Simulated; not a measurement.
# S on Pd (Palladium) (100), part 2 of 4

This session takes Pd (Palladium) and sets out to cut and relax a (100) slab, then find where and how strongly S adsorbs.

DFT LDA, scalar-relativistic, plane waves, PAW. Earlier steps stand in the parts before.

**4. Start: S, top (Pd)**

Input file input.yaml:

```yaml
crystal:
  lattice:
    - [3.8389498098, 0.0, 0.0]
    - [0.0, 3.8389498098, 0.0]
    - [0.0, 0.0, 24.7584247147]
  atoms:
    - { symbol: Pd, position: [0.0, 0.5, 0.3433174807] }
    - { symbol: Pd, position: [0.5, 0.0, 0.3433174807] }
    - { symbol: Pd, position: [0.5, 0.5, 0.4208456324] }
    - { symbol: Pd, position: [0.0, 0.0, 0.4208456324] }
    - { symbol: Pd, position: [0.0, 0.5, 0.4977066205] }
    - { symbol: Pd, position: [0.5, 0.0, 0.4977066205] }
    - { symbol: Pd, position: [0.5, 0.5, 0.5737299337] }
    - { symbol: Pd, position: [0.0, 0.0, 0.5737299337] }
    - { symbol: S, position: [0.5, 0.5, 0.6722822458] }
basis:
  ecutwfc: 420
kpoints:
  mp_grid: { grid: [8, 8, 1] }
hamiltonian:
  xc: lda
scf:
  occupations: { method: gaussian, width: 0.1 }
output:
  forces: true
  eigenvalues: true
  write_density: true
  write_potential: true
  elf: true
  volumetric_format: npy
relax:
  adjacent_minimum: "off"
  f_tol: 0.03
  max_steps: 70
  constraints: [{ sites: [0, 1, 2, 3] }]
efield:
  axis: 3
  dipole_correction: true
```

Launch:

```bash
$ dft run input.yaml --threads 2 --pin off --max-ram 5120MiB --backend cpu --events-out ev --progress --plain --runs-dir out
```

The log of the run:

```text
Warning: RAYON_NUM_THREADS=2 ignored (pool sized by the plan → 2); use --threads N
Engine: dft, x86_64-unknown-linux-gnu
Pseudopotentials: kind: paw
Pseudopotential: Pd, paw, valence charge 18, recommended cutoff 420 eV (normal), Pd.paw
Pseudopotential: S, paw, valence charge 6, recommended cutoff 420 eV (normal), S.paw
Functional definition: SPW92
  exchange = slater_x
  correlation = pw_c
Crystal: 9 atoms, lattice volume = 364.878 Å³
Basis set: ecut = 420 eV, 7155 PW (Γ)
Bands: 90, of which v1, the nominal top of the filled ones, is band 75 counted from 1 (74 counted from 0)
Symmetry: 8 space group operations
Space group: P4mm (ITA 99), of the structure as read, at distance tolerance 7.1e-5 Å
k-points: 15 of 64
Non-local potential: Pd, projectors of the file, l = 0: 2, l = 1: 2, l = 2: 2, l = 3: 1
Non-local potential: S, projectors of the file, l = 0: 2, l = 1: 2, l = 2: 2
PAW form: soft (Blöchl's): semilocal exchange-correlation on the pseudo side does not see the compensation charge
PAW frozen core: Pd, regenerated for the run's functional, and the local potential with it (the file was generated under x = pbe(κ = 0.804, μ = 0.2195149727645171), c = pbe(β = 0.06672455060314922))
PAW frozen core: S, regenerated for the run's functional, and the local potential with it (the file was generated under x = pbe(κ = 0.804, μ = 0.2195149727645171), c = pbe(β = 0.06672455060314922))
PAW one-centre angular grid: Pd, 590 points (default); XC on 64 Gauss nodes
PAW one-centre angular grid: S, 110 points (default); XC on 64 Gauss nodes
Initial density: superposition of atomic densities (neutral atoms: chi_scale 0, normalization atom), corrected by the library's trained network
Initial wavefunctions: pseudopotential atomic-orbital guess
Functional: x = slater, c = lda
SCF iter   1: F=—  HF=-55621.734590 eV  |F-HF|=—  |Δ(HF+E_count)|=         —  Δρ=1.11e-2  dr2=3.55e0  ethr=1.77e-3  p=-0.121 e·Å  D=-5.99e-2 V/Å  ΔV_dip=1.48 eV  dr2_dipole=1.98e0  V_vac-E_F(+/−)=6.49/5.01 eV  ⟨swp⟩=8.1  Hψ=6300  notcnv=0  defer=33
efield: sawtooth ramp at fractional position 0.9578 (placed from the atoms, in the widest stretch of the axis that holds none; the zero of the levels goes with the place), width 0.1000; the density the first Hamiltonian is built on has a dipole p = -0.121 e·Å; the dipole correction subtracts the counter field D = -5.99e-2 V/Å, which shifts the + side's vacuum level by +1.48 eV against the − side's; the planar-averaged density in the ramp window peaks in size at 2.3e-5 e/Å³
preconditioner: auto → LDOS  [metal: Δε(μ)=0.011 eV  Ē_g=6.944 eV  σ=0.100 eV  W_gap=0.06  n_scr=82 (ndim 8)  ℏωp=18.0 eV  f_vac=0.567  D(μ)=18.27/eV (n_scr^D=158)  β→1.0]
SCF iter   2: F=—  HF=-55621.680296 eV  |F-HF|=—  |Δ(HF+E_count)|=   5.43e-2  Δρ=1.03e-2  dr2=4.31e-1  ethr=1.77e-3  p=-0.059 e·Å  D=-2.94e-2 V/Å  ΔV_dip=0.73 eV  dr2_dipole=8.02e-3  V_vac-E_F(+/−)=6.40/5.68 eV  ⟨swp⟩=2.1  Hψ=2116  notcnv=0  defer=109
SCF iter   3: F=—  HF=-55621.602888 eV  |F-HF|=—  |Δ(HF+E_count)|=   7.74e-2  Δρ=3.07e-3  dr2=8.09e-2  ethr=2.87e-4  p=-0.075 e·Å  D=-3.71e-2 V/Å  ΔV_dip=0.92 eV  dr2_dipole=8.03e-3  V_vac-E_F(+/−)=6.42/5.50 eV  ⟨swp⟩=2.0  Hψ=1964  notcnv=0  defer=109
SCF iter   4: F=—  HF=-55621.598425 eV  |F-HF|=—  |Δ(HF+E_count)|=   4.46e-3  Δρ=1.96e-3  dr2=3.60e-2  ethr=5.39e-5  p=-0.072 e·Å  D=-3.59e-2 V/Å  ΔV_dip=0.89 eV  dr2_dipole=3.97e-4  V_vac-E_F(+/−)=6.43/5.54 eV  ⟨swp⟩=2.0  Hψ=1818  notcnv=0  defer=109
SCF iter   5: F=—  HF=-55621.597238 eV  |F-HF|=—  |Δ(HF+E_count)|=   1.19e-3  Δρ=1.39e-3  dr2=1.58e-2  ethr=2.40e-5  p=-0.072 e·Å  D=-3.55e-2 V/Å  ΔV_dip=0.88 eV  dr2_dipole=4.09e-5  V_vac-E_F(+/−)=6.44/5.56 eV  ⟨swp⟩=1.1  Hψ=1324  notcnv=0  defer=109
SCF iter   6: F=—  HF=-55621.596313 eV  |F-HF|=—  |Δ(HF+E_count)|=   9.25e-4  Δρ=5.19e-4  dr2=2.52e-3  ethr=1.06e-5  p=-0.072 e·Å  D=-3.58e-2 V/Å  ΔV_dip=0.89 eV  dr2_dipole=3.45e-5  V_vac-E_F(+/−)=6.46/5.57 eV  ⟨swp⟩=1.2  Hψ=1375  notcnv=0  defer=109
SCF iter   7: F=—  HF=-55621.596307 eV  |F-HF|=—  |Δ(HF+E_count)|=   6.00e-6  Δρ=1.68e-4  dr2=3.54e-4  ethr=1.68e-6  p=-0.072 e·Å  D=-3.59e-2 V/Å  ΔV_dip=0.89 eV  dr2_dipole=6.42e-5  V_vac-E_F(+/−)=6.46/5.57 eV  ⟨swp⟩=2.1  Hψ=1880  notcnv=0  defer=107
SCF iter   8: F=—  HF=-55621.596309 eV  |F-HF|=—  |Δ(HF+E_count)|=   1.73e-6  Δρ=7.35e-5  dr2=2.77e-5  ethr=2.36e-7  p=-0.072 e·Å  D=-3.59e-2 V/Å  ΔV_dip=0.89 eV  dr2_dipole=4.37e-7  V_vac-E_F(+/−)=6.45/5.57 eV  ⟨swp⟩=2.1  Hψ=1905  notcnv=0  defer=107
SCF iter   9: F=-55621.596306 eV  HF=-55621.596311 eV  |F-HF|=5.34e-6  |Δ(HF+E_count)|=   2.25e-6  Δρ=3.38e-5  dr2=8.25e-6  ethr=1.50e-8  p=-0.072 e·Å  D=-3.58e-2 V/Å  ΔV_dip=0.89 eV  dr2_dipole=4.04e-7  V_vac-E_F(+/−)=6.45/5.57 eV  ⟨swp⟩=25.1  Hψ=15484  notcnv=0
SCF 1 converged in 9 iterations: F = -55621.596306 eV  dr2 = 8.25e-6
relax step   1: F+E_penalty+E_count = -55621.59630562 eV  Δ(F+E_penalty+E_count) = +0.000e0 eV  max|allowed force component| = 2.907e0 eV/Å  Δτ_max = 0.0000 Å  (9 SCF iters, dr2 threshold 2.25e-5 eV, accepted)
[... 12 lines left out ...]
relax step   2: F+E_penalty+E_count = -55622.24373394 eV  Δ(F+E_penalty+E_count) = -6.474e-1 eV  max|allowed force component| = 1.443e0 eV/Å  Δτ_max = 0.1948 Å  (7 SCF iters, dr2 threshold 1.00e-4 eV, accepted)
[... 11 lines left out ...]
relax step   3: F+E_penalty+E_count = -55622.33510176 eV  Δ(F+E_penalty+E_count) = -9.137e-2 eV  max|allowed force component| = 1.672e0 eV/Å  Δτ_max = 0.1948 Å  (7 SCF iters, dr2 threshold 1.00e-4 eV, accepted)
[... 12 lines left out ...]
relax step   4: F+E_penalty+E_count = -55622.41431092 eV  Δ(F+E_penalty+E_count) = -7.921e-2 eV  max|allowed force component| = 2.040e-1 eV/Å  Δτ_max = 0.0982 Å  (7 SCF iters, dr2 threshold 1.00e-4 eV, accepted)
[... 13 lines left out ...]
relax step   5: F+E_penalty+E_count = -55622.42815041 eV  Δ(F+E_penalty+E_count) = -1.384e-2 eV  max|allowed force component| = 1.068e-1 eV/Å  Δτ_max = 0.1349 Å  (9 SCF iters, dr2 threshold 2.60e-6 eV, accepted)
[... 13 lines left out ...]
relax step   6: F+E_penalty+E_count = -55622.42940549 eV  Δ(F+E_penalty+E_count) = -1.255e-3 eV  max|allowed force component| = 2.847e-2 eV/Å  Δτ_max = 0.0346 Å  (10 SCF iters, accepted)
WARN: The output density's exchange-correlation potential varies sharply where the density is thin. Do not read a vacuum level from v_tot or v_xc, or from such a field of the output density. On a cell that repeats whose density bears no net charge and no dipole along the vacuum's axis use v_es (v_loc + v_h of the components); under efield.dipole_correction with no amplitude use v_es + v_field, which holds any external_charges[].barrier, or the levels of the report's work_function block, which leave it out; under a non-zero efield.amplitude the vacuum is tilted and has no level; on a cell that repeats and bears such a dipole with no correction it is tilted too, and efield.dipole_correction with no amplitude gives each side of its ramp a level where efield: is served; in a cell that repeats whose density bears a net charge (total_charge, or a fill off its count) it is curved and has none; of a slab under crystal.periodic whose density bears no net charge use v_es, which has a level on each side, short of where the two are joined; of another it falls or rises all the way out and has none; of a slab beside external_charges read slab_vacuum_level instead, which it has where they leave it neutral. The grid or the basis barely resolves most such structure, and the values can differ between equally converged runs; as a rule a tighter scf.convergence.dr2_threshold does not remove it. Where the density itself ripples (under the LDA too) a higher basis.ecutwfc lessens it. The files hold the spikes' plane waves up to the density's cutoff. Files: v_tot_of_output_density and the like, and their columns of v_z.tsv (output.write_potential); v_xc_of_output_density and the like, and their columns of v_comp_z.tsv (output.write_potential_components). Measured: with its Gaussian average of σ = 0.25 Å subtracted twice, the exchange-correlation potential is over 0.1 eV at 224 of the grid points where the equally averaged density (valence and model cores) is under 1e-3 e/Å³, and 0.289 eV at the most among them, at an averaged density of 9.1e-5 e/Å³. The input density's (outcome.potential() and, of a run that writes arrays, v_tot and v_xc) is over 0.1 eV, so measured, at 276 points of its own thin density, 0.289 eV at the most. See output.write_potential in the manual, Limitations
SCF converged after 10 iterations
Free energy (F): -55622.429405 eV
Harris-Foulkes:  -55622.429405 eV  (|F-HF|=5.44e-8)
Internal energy: -55622.343023 eV  (E = F + TS)
E sigma→0 (E₀):  -55622.386214 eV
Entropy (-TS):   -0.086383 eV (-9.598 meV/atom)
Fermi energy:    3.113087 eV
Dipole field:    D = -0.008591 V/Å  (p = -0.017323 e·Å, saw-weighted, corrected)
Work function:   Φ+ = 5.7503 eV   Φ− = 5.5376 eV
Levels:          The Fermi level and band energies are counted from a zero that moves with the ramp; work functions are not
--- Per-component energies (eV) ---
  E_band       = -3509.179655
  E_kinetic    = 4213.363454
  E_local      = -271487.614290  (includes V_loc(G=0)·N_el)
  E_nonlocal   = 1815.523830
  E_hartree    = 133192.752612
  E_xc         = -1432.583110
  E_vxc        = -1771.726755  (∫ρ·V_xc dr)
  E_paw        = -29552.629089  (= ΣΔE_a)
  E_vpaw       = -2662.943378  (= ΣTr[D̂ρ^β])
  E_aug_tail   = 0.001617  (compensation charges beyond the density's cutoff)
  E_efield     = 0.000074  (sawtooth field / dipole correction)
  E_vefield    = -1.267482  (∫n·V_field dr)
  E_ewald      = 107623.242812
  E_core_change = 5.599068  (= ΣΔE_core)
  E_smearing   = -0.086383  (= −TS)
  E_closure    = 0.000000  (closes the sum)
  Σ components = -55622.429405   (vs F -55622.429405, Δ=0.00e0)
--- Forces (eV/Å), atoms counted from 1 ---
  atom   1  Pd     0.00000000     0.00000000     0.17592973
  atom   2  Pd     0.00000000     0.00000000     0.17592973
  atom   3  Pd     0.00000000     0.00000000    -0.12349506
  atom   4  Pd    -0.00000000     0.00000000    -0.27312333
  atom   5  Pd     0.00000000     0.00000000    -0.00601055
  atom   6  Pd    -0.00000000     0.00000000    -0.00601055
  atom   7  Pd     0.00000000     0.00000000     0.02847235
  atom   8  Pd    -0.00000000     0.00000000     0.01659898
  atom   9  S      0.00000000     0.00000000     0.01108462
  max |Σ_I F_I| component: 6.24e-4 eV/Å
--- Band table (eV; the first three rows and the last of 15) ---
  k-point 0: bands = ["-81.7337", "-80.9854", "-80.9427", "-80.9110", "-80.8906", "-80.4367", "-80.3929", "-80.3235", "-47.9847", "-47.3277", "-47.3277", "-46.9225", "-46.9225", "-46.8788", "-46.7850", "-46.7850", "-46.7245", "-46.6686", "-46.6384", "-46.6384", "-46.6279", "-46.5468", "-46.5468", "-46.3830", "-46.3830", "-46.1602", "-46.1602", "-46.1418", "-46.1418", "-46.0797", "-46.0539", "-46.0506", "-9.5737", "-3.8436", "-2.8484", "-2.3012", "-2.2184", "-2.1058", "-2.0691", "-2.0691", "-2.0130", "-1.6496", "-1.3767", "-1.3708", "-1.2422", "-1.1856", "-1.1856", "-0.8654", "-0.6080", "-0.0891", "0.2241", "0.2241", "0.5158", "0.5158", "1.2644", "1.3337", "1.3337", "1.6069", "1.9378", "1.9378", "1.9531", "2.0680", "2.1027", "2.2353", "2.2353", "2.3572", "2.5684", "2.7105", "2.9577", "3.1131", "3.1131", "3.1211", "3.1561", "3.3383", "3.3383", "3.4224", "3.4700", "3.7071", "3.8356", "5.3098", "6.8299", "7.6250", "7.6250", "8.6225", "8.8473", "9.5352", "10.1422", "10.1422", "10.5321", "11.0090"]
[... 3 lines left out ...]
--- Relaxed structure (6 steps of the walk, 6 accepted, 0 SCFs on fresh bases) ---
  F+E_penalty+E_count = -55622.42940549 eV   max|allowed force component| = 2.847e-2 eV/Å
  atoms:
    - { symbol: Pd, position: [0.0, 0.5, 0.34331748070000007] }
    - { symbol: Pd, position: [0.5, 0.0, 0.34331748070000007] }
    - { symbol: Pd, position: [0.5, 0.5, 0.42084563240000006] }
    - { symbol: Pd, position: [0.0, 0.0, 0.42084563240000006] }
    - { symbol: Pd, position: [-7.838772808185872e-36, 0.5, 0.498037016862029] }
    - { symbol: Pd, position: [0.5, 0.0, 0.498037016862029] }
    - { symbol: Pd, position: [0.5, 0.5, 0.5696090841605304] }
    - { symbol: Pd, position: [3.6842232198473594e-35, 0.0, 0.5887570615497868] }
    - { symbol: S, position: [0.5, 0.5, 0.653414699509915] }
```

Wall time 2 min (2 threads of Intel Xeon Platinum 8488C (Sapphire Rapids), shared host); peak memory 0.88 GiB.

Step by step:

| step | E - E(step 1) (eV/cell) | largest force component (eV/Å) |
| --- | --- | --- |
| 1 | 0.0000 | 2.9066 |
| 2 | -0.6474 | 1.4433 |
| 3 | -0.7388 | 1.6725 |
| 4 | -0.8180 | 0.2041 |
| 5 | -0.8318 | 0.1068 |
| 6 | -0.8331 | 0.0285 |

Step 1 is the start.

Read from this run: work function 5.75 eV (top face), 5.54 eV (bottom face); dipole along +c -0.017 e·Å per cell.

Density in a lattice plane of the grid's cell (edges 3.84 and 24.76 Å, at 0.500 of the third edge), which holds Pd and S.

Ten even steps from ' ' (0.00 e/Å³) to '@' (13.90 e/Å³):
```
            
            
            
            
            
            
            
      ::    
    ..++..  
@@--      --
      ::    
    ..++..  
@@--      --
            
            
            
            
            
            
            
```
Columns run along the first of these edges and rows up along the second, over one cell in 6 and 20 even steps from the bottom left corner. Atoms in the plane (fractional): Pd at (0.00, 0.34), Pd at (0.50, 0.42), Pd at (1.00, 0.50), Pd at (0.50, 0.57), S at (0.50, 0.65).

ELF in the same plane.

Values, 12 rows by 6 columns:
```
0.00 0.00 0.00 0.00 0.00 0.00
0.00 0.00 0.00 0.00 0.00 0.00
0.00 0.01 0.03 0.04 0.03 0.01
0.05 0.63 0.87 0.36 0.87 0.63
0.12 0.18 0.49 0.41 0.49 0.18
0.23 0.53 0.20 0.18 0.20 0.53
0.15 0.18 0.53 0.27 0.53 0.18
0.35 0.52 0.19 0.16 0.19 0.52
0.03 0.03 0.02 0.02 0.02 0.03
0.00 0.00 0.00 0.00 0.00 0.00
0.00 0.00 0.00 0.00 0.00 0.00
0.00 0.00 0.00 0.00 0.00 0.00
```
Columns run along the first of these edges and rows up along the second, over one cell in 6 and 12 even steps from the bottom left corner. Atoms in the plane (fractional): Pd at (0.00, 0.34), Pd at (0.50, 0.42), Pd at (1.00, 0.50), Pd at (0.50, 0.57), S at (0.50, 0.65).

Both are smooth fields of the valence electrons: close to the nuclei they are not physical.

Outside the cores ELF peaks at 0.90 beside S, off the lines to its neighbours, 0.8 Å from S.

(Part 2 of 4 ends here.)
